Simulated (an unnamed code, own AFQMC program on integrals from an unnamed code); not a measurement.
# CH₂Se (singlet): AFQMC on the coupled-cluster ladder at distance C1–Se2 = 2.831 Å, cc-pVDZ, part 2 of 2

unnamed code, Gaussian basis, and an in-house AFQMC program on its integrals; all values are calculated; cc-pVDZ, frozen cores. The steps go on from the part before.

### Step 12. CCSD(T) on UHF

in.yaml reads:

```yaml
crystal:
  periodic: [false, false, false]
  atoms:
    - {symbol: C, position_ang: [0.000000, 0.000000, 2.391542]}
    - {symbol: Se, position_ang: [0.000000, 0.000000, -0.439458]}
    - {symbol: H, position_ang: [0.000000, 0.924142, 2.964234]}
    - {symbol: H, position_ang: [0.000000, -0.924142, 2.964234]}
basis:
  gaussian: {orbitals: cc-pVDZ}
magnetization: {spin_polarized: true, initial_magnetization: 0}
correlation: {method: ccsd_t, electrons: outside_noble_gas, hamiltonian_folder: ham}
```

Started as:

```sh
$ dft run in.yaml --threads 1 --pin off --events-out ev --progress --plain --max-ram 1382MiB
```

Standard output, cut to the lines that bear on the results:

```text
Functional definition: HF
  name "HF"
  cite "Fock, Z. Phys. 61, 126 (1930) doi:10.1007/BF01340294"
  parent pbe
[...]
549 factors; integrals over basis functions are off by at most 1.4e-3 eV
[...]
mean field -66361.14593187 eV, -2438.7271317961 hartree, gradient 3.9e-8 eV, S^2 1.826180; 33 other end points of the search recorded, 0 dependent functions left out
determinant -66361.14593187 eV, -2438.7271317961 hartree, with singles and doubles -66366.90829118 eV, -2438.9388945949 hartree
determinant -66361.10253601 eV, -2438.7255370273 hartree, with singles and doubles -66366.84720775 eV, -2438.9366498202 hartree
determinant -66360.53621389 eV, -2438.7047250734 hartree, with singles and doubles -66366.16484789 eV, -2438.9115735577 hartree
determinant -66360.03622528 eV, -2438.6863508309 hartree, with singles and doubles -66366.02665407 eV, -2438.9064950287 hartree
[...]
determinant -66361.14593187 eV, -2438.7271317961 hartree, with singles and doubles -66366.93047392 eV, -2438.9397097955 hartree
determinant -66361.10253601 eV, -2438.7255370273 hartree, with singles and doubles -66366.86623905 eV, -2438.9373492074 hartree
determinant -66359.34250717 eV, -2438.6608571607 hartree, with singles and doubles -66366.71329012 eV, -2438.9317284380 hartree
determinant -66359.38402880 eV, -2438.6623830525 hartree, with singles and doubles -66366.75577863 eV, -2438.9332898617 hartree
15 core orbitals not correlated: weight in the atoms' cores, before any rotation towards them, 1.000 or more for the frozen orbitals, at most 0.000 for the correlated occupied ones
reference -66361.14593187 eV, -2438.7271317961 hartree; 6, 6 occupied and 30, 30 virtual orbitals, 549 factors
second order -4.67983984 eV of doubles, -0.00000000 eV of singles
cycle   1  -5.78454505 eV  change   -3.0e-6 eV  update   3.8e-6
perturbative correction -0.15045740 eV, -0.0055292074 hartree
Total energy: -66367.08093432 eV, -2438.9452391130 hartree
```

Wall time 21 s (1 thread of Intel Xeon Platinum 8488C (Sapphire Rapids), shared host).

From the report: ⟨S²⟩ of the determinant 1.826 (pure singlet: 0.00); correlation -5.9350 eV; T1 0.036; largest double amplitude 0.15. The determinant of CCSD(T) (⟨S²⟩ 1.83) is far from a pure spin state, so its energy mixes those of several spin states; high orders of coupled cluster remove much of that, low ones don't.

This run also writes the integrals to the folder ham.

### Step 13. CCSDT(Q) on UHF

Edit in.yaml of step 12 so:

```diff
@@ -10,2 +10,2 @@
 magnetization: {spin_polarized: true, initial_magnetization: 0}
-correlation: {method: ccsd_t, electrons: outside_noble_gas, hamiltonian_folder: ham}
+correlation: {method: ccsdt_q, electrons: outside_noble_gas}
```

Launched as before.

Standard output, cut to the lines that bear on the results:

```text
Functional definition: HF
  name "HF"
  cite "Fock, Z. Phys. 61, 126 (1930) doi:10.1007/BF01340294"
  parent pbe
[...]
955 factors; integrals over basis functions are off by at most 2.1e-7 eV
[...]
mean field -66361.14595815 eV, -2438.7271327616 hartree, gradient 1.5e-6 eV, S^2 1.826180; 33 other end points of the search recorded, 0 dependent functions left out
determinant -66361.14595815 eV, -2438.7271327616 hartree, with singles and doubles -66366.90830541 eV, -2438.9388951176 hartree
determinant -66361.10258145 eV, -2438.7255386975 hartree, with singles and doubles -66366.84724038 eV, -2438.9366510191 hartree
determinant -66360.53624728 eV, -2438.7047263004 hartree, with singles and doubles -66366.16486763 eV, -2438.9115742832 hartree
determinant -66360.03626326 eV, -2438.6863522265 hartree, with singles and doubles -66366.02667452 eV, -2438.9064957800 hartree
[...]
determinant -66361.10258145 eV, -2438.7255386975 hartree, with singles and doubles -66366.86627253 eV, -2438.9373504376 hartree
determinant -66359.34255424 eV, -2438.6608588904 hartree, with singles and doubles -66366.71332672 eV, -2438.9317297829 hartree
determinant -66359.38406080 eV, -2438.6623842282 hartree, with singles and doubles -66366.75580067 eV, -2438.9332906717 hartree
15 core orbitals not correlated: weight in the atoms' cores, before any rotation towards them, 1.000 or more for the frozen orbitals, at most 0.000 for the correlated occupied ones
reference -66361.14595815 eV, -2438.7271327616 hartree; 6, 6 occupied and 30, 30 virtual orbitals, 955 factors
second order -4.67984308 eV of doubles, -0.00000000 eV of singles
cycle   1  -5.41045313 eV  change   -7.3e-1 eV  update   6.7e-2
[...]
cycle  44  -6.07773182 eV  change    6.8e-7 eV  update   5.5e-7
perturbative correction -0.03361789 eV, -0.0012354345 hartree
Total energy: -66367.25730786 eV, -2438.9517207210 hartree
```

It took 48 s on 1 thread of Intel Xeon Platinum 8488C (Sapphire Rapids), shared host; peak memory 0.32 GiB.

From the report: ⟨S²⟩ of the determinant 1.826 (pure singlet: 0.00); correlation -6.1113 eV; T1 0.064; largest double amplitude 0.31. The determinant of CCSDT(Q) (⟨S²⟩ 1.83) is far from a pure spin state, so its energy mixes those of several spin states; high orders of coupled cluster remove much of that, low ones don't.

### Step 14. Phaseless AFQMC, CISD trial on UHF

It reads the integrals that the CCSD(T) run on this determinant wrote.

Started as:

```sh
$ afqmc ham --method phaseless --trial cisd --walkers 60 --populations 1 --least-time 40 --time-step 0.005 --steps-per-block 50 --equilibration-blocks 40 --max-blocks 300 --target-error 0.00084 --factor-cut 1e-05 --start spin_pure --seed 8610 --release-times 0.24,0.51,0.99,1.62,2.4 --release-step 0.03 --release-every 4 --taylor-order 6
```

Standard output:

```text
orbitals 36  electrons 6 6  factors 260 of 549
reference energy -2438.72713180 Eh
CCSD correlation -0.21257744 Eh in 22 cycles, weight of the determinant in the CISD state 0.8482
energy of the start -2438.898240 Eh
 block  time / (1/Eh)  mean weight  energy / Eh
     1     0.250  0.9978  -2438.919273
     2     0.500  1.0005  -2438.927207
     3     0.750  0.9988  -2438.933936
     4     1.000  1.0016  -2438.941540
     5     1.250  0.9990  -2438.948052
     6     1.500  0.9986  -2438.948206
     7     1.750  1.0011  -2438.947750
     8     2.000  0.9992  -2438.944764
     9     2.250  1.0025  -2438.955105
    10     2.500  1.0002  -2438.961206
    11     2.750  0.9991  -2438.965324
    16     4.000  0.9991  -2438.966438
    21     5.250  1.0002  -2438.953637
    26     6.500  1.0000  -2438.955333
    31     7.750  0.9997  -2438.963465
    36     9.000  0.9986  -2438.960671
    41    10.250  1.0009  -2438.949629
    46    11.500  0.9995  -2438.953943
    51    12.750  0.9987  -2438.948745
    56    14.000  1.0021  -2438.957758
    61    15.250  1.0020  -2438.956966
    66    16.500  1.0021  -2438.954191
    71    17.750  1.0018  -2438.952346
    76    19.000  1.0012  -2438.956851
    81    20.250  1.0005  -2438.956268
    86    21.500  1.0015  -2438.947945
    91    22.750  0.9987  -2438.943553
    96    24.000  1.0006  -2438.961936
   101    25.250  0.9996  -2438.953941
   106    26.500  0.9993  -2438.950119
   111    27.750  1.0031  -2438.951563
   116    29.000  1.0015  -2438.957705
   121    30.250  0.9987  -2438.963877
   126    31.500  0.9995  -2438.962843
   131    32.750  1.0000  -2438.950903
   136    34.000  0.9991  -2438.951838
   141    35.250  0.9986  -2438.950555
   146    36.500  0.9981  -2438.956933
   151    37.750  1.0019  -2438.962170
   156    39.000  0.9991  -2438.947320
   161    40.250  1.0032  -2438.961110
   166    41.500  1.0016  -2438.955911
   171    42.750  1.0011  -2438.955111
   176    44.000  1.0015  -2438.964270
   181    45.250  0.9992  -2438.954399
   186    46.500  1.0008  -2438.956020
   191    47.750  1.0009  -2438.962092
   196    49.000  1.0015  -2438.959343
blocks merged  error / Eh  count
     1  0.000407  160
     2  0.000517  80
     4  0.000601  40
     8  0.000652  20
    16  0.000651  10
released: time / (1/Eh)  energy / Eh  error  mean overlap
  0.24  -2438.955254  0.000807  0.9929
  0.51  -2438.955747  0.000851  0.9969
  0.99  -2438.956150  0.000879  1.0116
  1.62  -2438.957094  0.001300  0.9941
  2.40  -2438.956698  0.001838  0.9857
energy -2438.954984 +/- 0.000652 Eh
```

Hardware: 1 thread of Intel Xeon Platinum 8488C (Sapphire Rapids), shared host.

Energy -66367.3461 ± 0.0178 eV. Caveats: constraint bias not in the error.

### Step 15. Phaseless AFQMC, single-determinant trial on UHF

It reads the integrals that the CCSD(T) run on this determinant wrote.

Started as:

```sh
$ afqmc ham --method phaseless --trial hf --walkers 120 --populations 1 --least-time 40 --time-step 0.005 --steps-per-block 20 --equilibration-blocks 160 --max-blocks 600 --target-error 0.00252 --factor-cut 1e-05 --start spin_pure --seed 7432 --taylor-order 6
```

Standard output:

```text
orbitals 36  electrons 6 6  factors 260 of 549
reference energy -2438.72713180 Eh
CCSD correlation -0.21257744 Eh in 22 cycles, weight of the determinant in the CISD state 0.8482
energy of the start -2438.739123 Eh
 block  time / (1/Eh)  mean weight  energy / Eh
     1     0.100  1.0010  -2438.781700
     2     0.200  1.0018  -2438.816034
     3     0.300  1.0021  -2438.847606
     4     0.400  1.0021  -2438.864890
     5     0.500  1.0016  -2438.886633
     6     0.600  1.0018  -2438.901749
     7     0.700  0.9990  -2438.911616
     8     0.800  1.0013  -2438.927668
     9     0.900  1.0024  -2438.936304
    10     1.000  1.0003  -2438.951923
    15     1.500  1.0010  -2438.944092
    29     2.900  1.0007  -2438.978505
    43     4.300  0.9976  -2438.952016
    57     5.700  1.0007  -2438.973671
    71     7.100  1.0025  -2438.945406
    85     8.500  0.9990  -2438.956940
    99     9.900  1.0009  -2438.956453
   113    11.300  0.9980  -2438.957529
   127    12.700  0.9990  -2438.959920
   141    14.100  1.0010  -2438.933735
   155    15.500  1.0012  -2438.952064
   169    16.900  1.0007  -2438.943491
   183    18.300  1.0006  -2438.944594
   197    19.700  0.9984  -2438.935741
   211    21.100  1.0010  -2438.962687
   225    22.500  1.0003  -2438.951220
   239    23.900  0.9996  -2438.954054
   253    25.300  1.0014  -2438.972774
   267    26.700  1.0008  -2438.951013
   281    28.100  1.0007  -2438.944764
   295    29.500  1.0006  -2438.967774
   309    30.900  0.9979  -2438.930209
   323    32.300  0.9988  -2438.948144
   337    33.700  0.9999  -2438.961447
   351    35.100  1.0010  -2439.011568
   365    36.500  0.9988  -2438.955925
   379    37.900  1.0025  -2438.956736
   393    39.300  0.9999  -2438.947465
   407    40.700  1.0021  -2438.951349
   421    42.100  1.0007  -2438.929888
   435    43.500  1.0003  -2438.971915
   449    44.900  1.0004  -2438.957839
   463    46.300  1.0011  -2438.966791
   477    47.700  0.9983  -2438.970754
   491    49.100  1.0019  -2438.965916
   505    50.500  0.9998  -2438.945459
   519    51.900  1.0034  -2438.947723
   533    53.300  1.0005  -2438.944078
   547    54.700  1.0008  -2438.957174
blocks merged  error / Eh  count
     1  0.000733  400
     2  0.000989  200
     4  0.001296  100
     8  0.001608  50
    16  0.001723  25
    32  0.002217  12
energy -2438.954821 +/- 0.001723 Eh
```

Energy -66367.3417 ± 0.0469 eV. Caveats: constraint bias not in the error. The error still grows with block length (0.0437 to 0.0603 eV), so the bar may be too small.

### Step 16. AFQMC on the ladder

On the UHF determinant, counted from CCSDT(Q) (a yardstick, not exact):

| level | energy (eV) | from CCSDT(Q) (meV) | statistical error (meV) |
| --- | --- | --- | --- |
| HF | -66361.1459 | +6111.4 |  |
| MP2 | -66365.8258 | +1431.5 |  |
| CCSD | -66366.9305 | +326.8 |  |
| CCSD(T) | -66367.0809 | +176.4 |  |
| CCSDT(Q) | -66367.2573 | 0.0 |  |
| Phaseless AFQMC, CISD trial, step 0.005, 60 walkers | -66367.3461 | -88.8 | 17.8 |
| Phaseless AFQMC, single-determinant trial, step 0.005, 120 walkers | -66367.3417 | -84.4 | 46.9 |

The functionals' totals stand on their own zeros and serve differences with other points: PBE -66401.879 eV; r2SCAN -66412.296 eV; PBE0 -66404.071 eV; B3LYP -66414.278 eV; wB97M-V -66408.724 eV; B2PLYP -66400.302 eV.

### Step 17. What came out

What follows sums up all 2 parts.

| quantity | value |
| --- | --- |
| CCSD(T) on UHF from CCSDT(Q) | +176.4 meV |
| Phaseless AFQMC, CISD trial on UHF from CCSDT(Q) | -88.8 ± 17.8 meV |
| Phaseless AFQMC, single-determinant trial on UHF from CCSDT(Q) | -84.4 ± 46.9 meV |

On UHF the phaseless walk with the CISD trial lies -88.8 meV from CCSDT(Q), 5 times its error bar. Error bars are statistical and leave out the constraint, the time step and what remains of the start.
